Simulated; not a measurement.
**C₃H₁₁PSi: single points with varied inputs**

How do the results and run time of C₃H₁₁PSi respond when the settings are drawn wide?

Computed with an electronic-structure code, Gaussian basis. Level: the settings change from run to run.

### 1 The molecule

The geometry comes from an earlier relaxation with PBE0-D4 in a triple-zeta def2 set; it is a stationary point, not always the lowest conformer.

SMILES `C[Si](C)(C)P`, 16 atoms, charge 0, spin multiplicity 1.

Atoms are counted from 1 here; the program's logs count them from 0.

Bond lengths: C1–Si2 1.874 Å, C1–H6 1.094 Å, C1–H7 1.093 Å, C1–H8 1.093 Å, Si2–C3 1.874 Å, Si2–C4 1.874 Å, Si2–P5 2.266 Å, C3–H9 1.093 Å, C3–H10 1.093 Å, C3–H11 1.094 Å, C4–H12 1.093 Å, C4–H13 1.094 Å, C4–H14 1.093 Å, P5–H15 1.422 Å, P5–H16 1.422 Å. Angles: Si2–C1–H6 110.6°, Si2–C1–H7 111.1°, Si2–C1–H8 111.1°, H6–C1–H7 108.0°, H6–C1–H8 108.0°, H7–C1–H8 107.9°, C1–Si2–C3 110.0°, C1–Si2–C4 110.0°, C1–Si2–P5 112.3°, C3–Si2–C4 110.2°, C3–Si2–P5 107.2°, C4–Si2–P5 107.1°, Si2–C3–H9 111.2°, Si2–C3–H10 111.3°, Si2–C3–H11 110.5°, H9–C3–H10 107.9°, H9–C3–H11 108.0°, H10–C3–H11 107.8° and more.

### 2 B3LYP5/x2c-TZVPPall

This run has high accuracy.

The input, in.yaml:

```yaml
crystal:
  periodic: [false, false, false]
  atoms:
    - {symbol: C, position_ang: [-0.512174, 0.777150, -1.490195]}
    - {symbol: Si, position_ang: [-0.009004, -0.037476, 0.120799]}
    - {symbol: C, position_ang: [1.567760, 0.742072, 0.767454]}
    - {symbol: C, position_ang: [0.236839, -1.876800, -0.140626]}
    - {symbol: P, position_ang: [-1.582666, 0.200276, 1.734325]}
    - {symbol: H, position_ang: [0.266009, 0.645749, -2.248396]}
    - {symbol: H, position_ang: [-1.437365, 0.344039, -1.877681]}
    - {symbol: H, position_ang: [-0.674097, 1.849172, -1.355008]}
    - {symbol: H, position_ang: [1.881175, 0.278469, 1.705835]}
    - {symbol: H, position_ang: [1.436605, 1.811996, 0.947783]}
    - {symbol: H, position_ang: [2.378941, 0.621900, 0.043462]}
    - {symbol: H, position_ang: [0.534729, -2.370799, 0.787240]}
    - {symbol: H, position_ang: [1.017590, -2.056989, -0.885308]}
    - {symbol: H, position_ang: [-0.680211, -2.353186, -0.496320]}
    - {symbol: H, position_ang: [-1.762716, 1.591239, 1.502611]}
    - {symbol: H, position_ang: [-2.661414, -0.166803, 0.884025]}
basis:
  gaussian: {orbitals: x2c-TZVPPall}
hamiltonian: {xc: {name: B3LYP5}}
accuracy: high
output: {forces: true}
```

The run is started by

```bash
$ dft run in.yaml --threads 4 --pin off --events-out ev --progress --plain --max-ram 11315MiB
```

Log (excerpt; [...] marks lines left out):

```text
Functional definition: B3LYP5
  name "B3LYP5"
  cite "Stephens, Devlin, Chabalowski & Frisch, J. Phys. Chem. 98, 11623 (1994) doi:10.1021/j100096a001"
  cite "Becke, Phys. Rev. A 38, 3098 (1988) doi:10.1103/PhysRevA.38.3098"
  cite "Lee, Yang & Parr, Phys. Rev. B 37, 785 (1988) doi:10.1103/PhysRevB.37.785"
  cite "Vosko, Wilk & Nusair, Can. J. Phys. 58, 1200 (1980) doi:10.1139/p80-159"
[...]
5961 factors; integrals over basis functions are off by at most 4.2e-8 eV
[...]
mean field -20495.75855263 eV, -753.2052342849 hartree, gradient 6.4e-8 eV, S^2 0.000000; 0 other end points of the search recorded, 0 dependent functions left out
[...]
reference -20495.75860462 eV, -753.2052361957 hartree; 29, 29 occupied and 302, 302 virtual orbitals, 5961 factors
Total energy: -20495.75860462 eV, -753.2052361957 hartree
Relativity: scalar
Atom 0 at    -0.512174     0.777150    -1.490195 Å, force    -0.030638     0.064016    -0.140070 eV/Å
Atom 1 at    -0.009004    -0.037476     0.120799 Å, force     0.021507    -0.003305    -0.024019 eV/Å
Atom 2 at     1.567760     0.742072     0.767454 Å, force     0.135820     0.060949     0.046376 eV/Å
Atom 3 at     0.236839    -1.876800    -0.140626 Å, force     0.030028    -0.152120    -0.029895 eV/Å
Atom 4 at    -1.582666     0.200276     1.734325 Å, force    -0.192408     0.058501     0.110077 eV/Å
Atom 5 at     0.266009     0.645749    -2.248396 Å, force    -0.040074     0.019173     0.004116 eV/Å
Atom 6 at    -1.437365     0.344039    -1.877681 Å, force     0.035585     0.031409    -0.007712 eV/Å
Atom 7 at    -0.674097     1.849172    -1.355008 Å, force     0.001515    -0.036739    -0.031527 eV/Å
Atom 8 at     1.881175     0.278469     1.705835 Å, force     0.013949     0.031977    -0.033208 eV/Å
Atom 9 at     1.436605     1.811996     0.947783 Å, force     0.031383    -0.035733    -0.000414 eV/Å
Atom 10 at     2.378941     0.621900     0.043462 Å, force    -0.006898     0.018190     0.043309 eV/Å
Atom 11 at     0.534729    -2.370799     0.787240 Å, force    -0.006651    -0.007811    -0.046813 eV/Å
Atom 12 at     1.017590    -2.056989    -0.885308 Å, force    -0.028136    -0.024462     0.027986 eV/Å
Atom 13 at    -0.680211    -2.353186    -0.496320 Å, force     0.045251    -0.006983     0.009991 eV/Å
Atom 14 at    -1.762716     1.591239     1.502611 Å, force    -0.011792    -0.018957     0.030707 eV/Å
Atom 15 at    -2.661414    -0.166803     0.884025 Å, force     0.001558     0.001895     0.041096 eV/Å
Dipole moment:     0.147946     0.014339    -0.255527 e Å
```

Run time: 35 s. Hardware: 4 threads of Arm Neoverse V2, shared host; peak memory 3.7 GiB.

Largest force 0.229 eV/Å, dipole 1.42 D.

### 3 CAM-B3LYP/def2-SVP

Set apart from the defaults: unrestricted orbitals, a grid of angular degree 11, D3(BJ) dispersion.

Edit in.yaml of step 2 so:

```diff
@@ -20,5 +20,5 @@
 basis:
-  gaussian: {orbitals: x2c-TZVPPall}
-hamiltonian: {xc: {name: B3LYP5}}
-accuracy: high
+  gaussian: {orbitals: def2-SVP, final_grid: {core_spheres: 5, valence_spheres: 4, degree: 11}}
+magnetization: {spin_polarized: true, initial_magnetization: 0}
+hamiltonian: {xc: {name: CAM-B3LYP}, dispersion: d3bj}
 output: {forces: true}
```

Same command.

Log (excerpt; [...] marks lines left out):

```text
Functional definition: CAM-B3LYP
  name "CAM-B3LYP"
  cite "Yanai, Tew & Handy, Chem. Phys. Lett. 393, 51 (2004) doi:10.1016/j.cplett.2004.06.011"
  cite "Iikura, Tsuneda, Yanai & Hirao, J. Chem. Phys. 115, 3540 (2001) doi:10.1063/1.1383587"
  cite "Becke, Phys. Rev. A 38, 3098 (1988) doi:10.1103/PhysRevA.38.3098"
  cite "Lee, Yang & Parr, Phys. Rev. B 37, 785 (1988) doi:10.1103/PhysRevB.37.785"
  cite "Vosko, Wilk & Nusair, Can. J. Phys. 58, 1200 (1980) doi:10.1139/p80-159"
[...]
  # Exact exchange under (alpha + beta erf(omega r))/r, Becke's under what is left of 1/r.
[...]
1340 factors; integrals over basis functions are off by at most 1.2e-3 eV
460 factors; integrals over basis functions are off by at most 1.2e-5 eV
[...]
mean field -20448.35949899 eV, -751.4633511919 hartree, gradient 4.5e-5 eV, S^2 0.000000; 0 other end points of the search recorded, 0 dependent functions left out
[...]
Atom 6 at    -1.437365     0.344039    -1.877681 Å, force    -0.277491    -0.103075    -0.169767 eV/Å
Atom 7 at    -0.674097     1.849172    -1.355008 Å, force    -0.058939     0.337737    -0.018436 eV/Å
Atom 8 at     1.881175     0.278469     1.705835 Å, force     0.076246    -0.086881     0.245180 eV/Å
Atom 9 at     1.436605     1.811996     0.947783 Å, force    -0.038327     0.299349     0.038194 eV/Å
Atom 10 at     2.378941     0.621900     0.043462 Å, force     0.238077    -0.024727    -0.231761 eV/Å
Atom 11 at     0.534729    -2.370799     0.787240 Å, force     0.049316    -0.133773     0.226637 eV/Å
Atom 12 at     1.017590    -2.056989    -0.885308 Å, force     0.226337    -0.045815    -0.239531 eV/Å
Atom 13 at    -0.680211    -2.353186    -0.496320 Å, force    -0.255576    -0.124533    -0.108742 eV/Å
Atom 14 at    -1.762716     1.591239     1.502611 Å, force    -0.014943     0.102101     0.023262 eV/Å
Atom 15 at    -2.661414    -0.166803     0.884025 Å, force    -0.087482    -0.043831    -0.026590 eV/Å
Dipole moment:     0.137122     0.031278    -0.288019 e Å
```

Run time: 1.9 s. Hardware: 4 threads of Arm Neoverse V2, shared host; peak memory 0.54 GiB.

Largest force 0.406 eV/Å, dipole 1.54 D, ⟨S²⟩ 0.000.

### 4 PBE-QIDH/cc-pVDZ

This run has a point charge of 1.00 e beside it, high accuracy.

Edit in.yaml of step 3 so:

```diff
@@ -20,5 +20,5 @@
 basis:
-  gaussian: {orbitals: def2-SVP, final_grid: {core_spheres: 5, valence_spheres: 4, degree: 11}}
-magnetization: {spin_polarized: true, initial_magnetization: 0}
-hamiltonian: {xc: {name: CAM-B3LYP}, dispersion: d3bj}
+  gaussian: {orbitals: cc-pVDZ, point_charges: [{charge: 1.00, position_ang: [6.181, -0.801, -0.883]}]}
+hamiltonian: {xc: {name: PBE-QIDH}}
+accuracy: high
 output: {forces: true}
```

Same command.

Log (excerpt; [...] marks lines left out):

```text
Functional definition: PBE-QIDH
  name "PBE-QIDH"
  cite "Brémond, Sancho-García, Pérez-Jiménez & Adamo, J. Chem. Phys. 141, 031101 (2014) doi:10.1063/1.4890314"
  cite "Perdew, Burke & Ernzerhof, Phys. Rev. Lett. 77, 3865 (1996) doi:10.1103/PhysRevLett.77.3865"
[...]
3277 factors; integrals over basis functions are off by at most 4.0e-9 eV
[...]
mean field -20433.79914447 eV, -750.9282680328 hartree, gradient 3.2e-8 eV, S^2 0.000000; 0 other end points of the search recorded, 0 dependent functions left out
13 core orbitals not correlated: weight in the atoms' cores, before any rotation towards them, 1.000 or more for the frozen orbitals, at most 0.000 for the correlated occupied ones
reference -20433.79914571 eV, -750.9282680783 hartree; 16, 16 occupied and 104, 104 virtual orbitals, 3277 factors
second order -20.67362052 eV of doubles, -0.00000000 eV of singles
[...]
Atom 6 at    -1.437365     0.344039    -1.877681 Å, force    -0.142419    -0.082997    -0.048635 eV/Å
Atom 7 at    -0.674097     1.849172    -1.355008 Å, force    -0.032199     0.180067     0.024160 eV/Å
Atom 8 at     1.881175     0.278469     1.705835 Å, force     0.022258    -0.081073     0.198062 eV/Å
Atom 9 at     1.436605     1.811996     0.947783 Å, force    -0.017635     0.171623     0.015401 eV/Å
Atom 10 at     2.378941     0.621900     0.043462 Å, force     0.182575     0.008895    -0.204294 eV/Å
Atom 11 at     0.534729    -2.370799     0.787240 Å, force     0.024509    -0.096489     0.176024 eV/Å
Atom 12 at     1.017590    -2.056989    -0.885308 Å, force     0.121357    -0.073141    -0.178977 eV/Å
Atom 13 at    -0.680211    -2.353186    -0.496320 Å, force    -0.136912    -0.057259    -0.062621 eV/Å
Atom 14 at    -1.762716     1.591239     1.502611 Å, force     0.021458     0.083222     0.010419 eV/Å
Atom 15 at    -2.661414    -0.166803     0.884025 Å, force    -0.023408    -0.060499    -0.040392 eV/Å
Dipole moment:    -0.132649     0.064575    -0.228681 e Å
```

Wall time 19 s (4 threads of Arm Neoverse V2, shared host); peak memory 0.75 GiB.

Largest force 0.526 eV/Å, dipole 1.31 D.

### 5 SPW92/x2c-TZVPPall

Set apart from the defaults: charge -1, multiplicity 2, atoms shaken by 0.08 Å, density fitting with cc-pVTZ-jkfit, the search for lower states set to light.

The input, in.yaml:

```yaml
crystal:
  periodic: [false, false, false]
  atoms:
    - {symbol: C, position_ang: [-0.569273, 0.859250, -1.444632]}
    - {symbol: Si, position_ang: [0.142481, -0.092175, 0.091740]}
    - {symbol: C, position_ang: [1.452442, 0.733498, 0.754825]}
    - {symbol: C, position_ang: [0.158403, -1.839178, -0.140377]}
    - {symbol: P, position_ang: [-1.707442, 0.131396, 1.749507]}
    - {symbol: H, position_ang: [0.130447, 0.814465, -2.307215]}
    - {symbol: H, position_ang: [-1.454480, 0.397850, -1.751176]}
    - {symbol: H, position_ang: [-0.653216, 1.713824, -1.452843]}
    - {symbol: H, position_ang: [1.847745, 0.142287, 1.859349]}
    - {symbol: H, position_ang: [1.380144, 1.818331, 0.968823]}
    - {symbol: H, position_ang: [2.369290, 0.631932, 0.011114]}
    - {symbol: H, position_ang: [0.591251, -2.409875, 0.819925]}
    - {symbol: H, position_ang: [0.984312, -1.972072, -0.927594]}
    - {symbol: H, position_ang: [-0.591324, -2.226150, -0.532828]}
    - {symbol: H, position_ang: [-1.948922, 1.600206, 1.554572]}
    - {symbol: H, position_ang: [-2.663937, -0.281216, 0.765534]}
basis:
  gaussian: {orbitals: x2c-TZVPPall, fitting: {mean_field: cc-pVTZ-jkfit}}
total_charge: -1
magnetization: {spin_polarized: true, initial_magnetization: 1}
hamiltonian: {xc: {name: SPW92}}
scf: {lower_state_search: light}
output: {forces: true}
```

Launched as before.

Log (excerpt; [...] marks lines left out):

```text
Functional definition: SPW92
  name "SPW92"
  cite "Dirac, Proc. Camb. Phil. Soc. 26, 376 (1930) doi:10.1017/S0305004100016108"
  cite "Slater, Phys. Rev. 81, 385 (1951) doi:10.1103/PhysRev.81.385"
  cite "Perdew & Wang, Phys. Rev. B 45, 13244 (1992) doi:10.1103/PhysRevB.45.13244"
[...]
809 factors; integrals over basis functions are off by at most 1.2e0 eV
[...]
mean field -20396.49843664 eV, -749.5574923033 hartree, gradient 2.7e-5 eV, S^2 0.750451; 5 other end points of the search recorded, 0 dependent functions left out
[...]
reference -20396.49848749 eV, -749.5574941720 hartree; 30, 29 occupied and 301, 302 virtual orbitals, 809 factors
Total energy: -20396.49848749 eV, -749.5574941720 hartree
Relativity: scalar
Atom 0 at    -0.569273     0.859250    -1.444632 Å, force     4.141485   -15.268847     0.166788 eV/Å
[...]
Atom 6 at    -1.454480     0.397850    -1.751176 Å, force    -2.006516    -1.045660    -0.644501 eV/Å
Atom 7 at    -0.653216     1.713824    -1.452843 Å, force    -2.020258    16.151616     1.194209 eV/Å
Atom 8 at     1.847745     0.142287     1.859349 Å, force    -0.897199     1.176309    -2.261168 eV/Å
Atom 9 at     1.380144     1.818331     0.968823 Å, force    -0.359795    -0.082917     0.002864 eV/Å
Atom 10 at     2.369290     0.631932     0.011114 Å, force    -1.256108     0.066630     1.192147 eV/Å
Atom 11 at     0.591251    -2.409875     0.819925 Å, force    -0.997977     0.985148    -1.503536 eV/Å
Atom 12 at     0.984312    -1.972072    -0.927594 Å, force    -0.444399    -0.021736     0.625701 eV/Å
Atom 13 at    -0.591324    -2.226150    -0.532828 Å, force    -7.556268    -3.761979    -3.322084 eV/Å
Atom 14 at    -1.948922     1.600206     1.554572 Å, force     0.221477    -0.677585    -0.106789 eV/Å
Atom 15 at    -2.663937    -0.281216     0.765534 Å, force    -0.242500    -0.057686    -0.328438 eV/Å
Dipole moment:     0.013868    -0.034593    -0.368674 e Å
```

Wall time 6 s (4 threads of Arm Neoverse V2, shared host); peak memory 0.87 GiB.

Largest force 16.321 eV/Å, ⟨S²⟩ 0.750.

### 6 PBE/aug-cc-pVDZ

Set apart from the defaults: D3(BJ) with three-body dispersion, the search for lower states set to full.

The input, in.yaml:

```yaml
crystal:
  periodic: [false, false, false]
  atoms:
    - {symbol: C, position_ang: [-0.512174, 0.777150, -1.490195]}
    - {symbol: Si, position_ang: [-0.009004, -0.037476, 0.120799]}
    - {symbol: C, position_ang: [1.567760, 0.742072, 0.767454]}
    - {symbol: C, position_ang: [0.236839, -1.876800, -0.140626]}
    - {symbol: P, position_ang: [-1.582666, 0.200276, 1.734325]}
    - {symbol: H, position_ang: [0.266009, 0.645749, -2.248396]}
    - {symbol: H, position_ang: [-1.437365, 0.344039, -1.877681]}
    - {symbol: H, position_ang: [-0.674097, 1.849172, -1.355008]}
    - {symbol: H, position_ang: [1.881175, 0.278469, 1.705835]}
    - {symbol: H, position_ang: [1.436605, 1.811996, 0.947783]}
    - {symbol: H, position_ang: [2.378941, 0.621900, 0.043462]}
    - {symbol: H, position_ang: [0.534729, -2.370799, 0.787240]}
    - {symbol: H, position_ang: [1.017590, -2.056989, -0.885308]}
    - {symbol: H, position_ang: [-0.680211, -2.353186, -0.496320]}
    - {symbol: H, position_ang: [-1.762716, 1.591239, 1.502611]}
    - {symbol: H, position_ang: [-2.661414, -0.166803, 0.884025]}
basis:
  gaussian: {orbitals: aug-cc-pVDZ}
hamiltonian: {xc: {name: PBE}, dispersion: d3bjatm}
scf: {lower_state_search: full}
output: {forces: true}
```

The command is unchanged.

Log (excerpt; [...] marks lines left out):

```text
Functional definition: PBE
  name "PBE"
  cite "Perdew, Burke & Ernzerhof, Phys. Rev. Lett. 77, 3865 (1996) doi:10.1103/PhysRevLett.77.3865"
  parent pbe
[...]
2069 factors; their error is unknown
[...]
mean field -20444.89826286 eV, -751.3361531105 hartree, gradient 5.0e-5 eV, S^2 0.000000; 0 other end points of the search recorded, 0 dependent functions left out
[...]
reference -20444.89839530 eV, -751.3361579776 hartree; 29, 29 occupied and 193, 193 virtual orbitals, 2069 factors
Total energy: -20445.30271067 eV, -751.3510162931 hartree
Atom 0 at    -0.512174     0.777150    -1.490195 Å, force     0.011119    -0.022396     0.048089 eV/Å
Atom 1 at    -0.009004    -0.037476     0.120799 Å, force    -0.055986     0.023162     0.014209 eV/Å
Atom 2 at     1.567760     0.742072     0.767454 Å, force    -0.057385    -0.020820    -0.003664 eV/Å
[...]
Atom 6 at    -1.437365     0.344039    -1.877681 Å, force    -0.374451    -0.167298    -0.165352 eV/Å
Atom 7 at    -0.674097     1.849172    -1.355008 Å, force    -0.068880     0.434290     0.043444 eV/Å
Atom 8 at     1.881175     0.278469     1.705835 Å, force     0.140050    -0.178573     0.380064 eV/Å
Atom 9 at     1.436605     1.811996     0.947783 Å, force    -0.041041     0.431615     0.074397 eV/Å
Atom 10 at     2.378941     0.621900     0.043462 Å, force     0.336428    -0.042109    -0.282855 eV/Å
Atom 11 at     0.534729    -2.370799     0.787240 Å, force     0.121788    -0.213720     0.368111 eV/Å
Atom 12 at     1.017590    -2.056989    -0.885308 Å, force     0.314287    -0.086611    -0.298761 eV/Å
Atom 13 at    -0.680211    -2.353186    -0.496320 Å, force    -0.363725    -0.201935    -0.144805 eV/Å
Atom 14 at    -1.762716     1.591239     1.502611 Å, force    -0.073690     0.479942    -0.091776 eV/Å
Atom 15 at    -2.661414    -0.166803     0.884025 Å, force    -0.373167    -0.111594    -0.296774 eV/Å
Dipole moment:     0.153748     0.020004    -0.280123 e Å
```

It took 3.9 s on 4 threads of Arm Neoverse V2, shared host; peak memory 0.37 GiB.

Largest force 0.762 eV/Å, dipole 1.54 D.

### 7 wB97M-V/ANO-RCC-VTZP

Options: atoms shaken by 0.15 Å.

The input, in.yaml:

```yaml
crystal:
  periodic: [false, false, false]
  atoms:
    - {symbol: C, position_ang: [-0.350142, 0.619458, -1.585809]}
    - {symbol: Si, position_ang: [0.164128, -0.251364, -0.001413]}
    - {symbol: C, position_ang: [1.659545, 0.930514, 0.736855]}
    - {symbol: C, position_ang: [0.286193, -2.054219, 0.076412]}
    - {symbol: P, position_ang: [-1.411634, 0.036091, 1.494077]}
    - {symbol: H, position_ang: [0.269817, 0.844203, -2.145043]}
    - {symbol: H, position_ang: [-1.696404, 0.179480, -1.686554]}
    - {symbol: H, position_ang: [-0.787027, 1.779135, -1.266039]}
    - {symbol: H, position_ang: [1.773080, 0.262234, 1.585184]}
    - {symbol: H, position_ang: [1.342094, 1.609538, 0.963946]}
    - {symbol: H, position_ang: [2.458795, 0.593974, -0.066439]}
    - {symbol: H, position_ang: [0.518514, -2.370646, 0.721832]}
    - {symbol: H, position_ang: [1.202351, -2.159878, -0.992932]}
    - {symbol: H, position_ang: [-0.663431, -2.157922, -0.484317]}
    - {symbol: H, position_ang: [-1.861626, 1.481898, 1.451970]}
    - {symbol: H, position_ang: [-2.423754, -0.039632, 0.982938]}
basis:
  gaussian: {orbitals: ANO-RCC-VTZP}
hamiltonian: {xc: {name: wB97M-V}}
output: {forces: true}
```

Launched as before.

Log (excerpt; [...] marks lines left out):

```text
Functional definition: wB97M-V
  name "wB97M-V"
  cite "Mardirossian & Head-Gordon, J. Chem. Phys. 144, 214110 (2016) doi:10.1063/1.4952647"
  cite "Becke, J. Chem. Phys. 107, 8554 (1997) doi:10.1063/1.475007"
  cite "Vydrov & Van Voorhis, J. Chem. Phys. 133, 244103 (2010) doi:10.1063/1.3521275"
  # Of w^i u^j: cxij and so on, Table III.
[...]
  gx(w, u) = 1 - cx + cx01*u + cx10*w
  gss(w, u) = css00 + css04*u^4 + css10*w + css20*w^2 + css43*w^4*u^3
  gos(w, u) = cos00 + cos10*w + (cos20 + cos21*u)*w^2 + (cos60 + cos61*u)*w^6
[...]
      + integral(e_c_pw_mod_opposite_spin*gos(b97_w_opposite, b97_u_opposite)) + vv10(b, c)
1964 factors; their error is unknown
620 factors; integrals over basis functions are off by at most 5.9e-6 eV
[...]
Atom 6 at    -1.696404     0.179480    -1.686554 Å, force     4.469425     0.962894    -0.997287 eV/Å
Atom 7 at    -0.787027     1.779135    -1.266039 Å, force     1.479070    -3.206671    -0.191370 eV/Å
Atom 8 at     1.773080     0.262234     1.585184 Å, force     0.812285     0.224839     0.461127 eV/Å
Atom 9 at     1.342094     1.609538     0.963946 Å, force    -9.924049    24.008021     6.746918 eV/Å
Atom 10 at     2.458795     0.593974    -0.066439 Å, force    -1.234436     1.924904     1.886088 eV/Å
Atom 11 at     0.518514    -2.370646     0.721832 Å, force     9.418147   -14.395845    27.407259 eV/Å
Atom 12 at     1.202351    -2.159878    -0.992932 Å, force    -2.591862    -0.238248     3.437877 eV/Å
Atom 13 at    -0.663431    -2.157922    -0.484317 Å, force     0.404723    -1.324949     0.884982 eV/Å
Atom 14 at    -1.861626     1.481898     1.451970 Å, force     1.402825    -1.039123     0.216605 eV/Å
Atom 15 at    -2.423754    -0.039632     0.982938 Å, force   -10.547838    -2.129488    -5.885542 eV/Å
Dipole moment:     0.112596    -0.140497    -0.391940 e Å
```

Run time: 34 s. Hardware: 4 threads of Arm Neoverse V2, shared host; peak memory 2.2 GiB.

Largest force 36.432 eV/Å, dipole 2.07 D.

(Continued in part 2 of 2.)
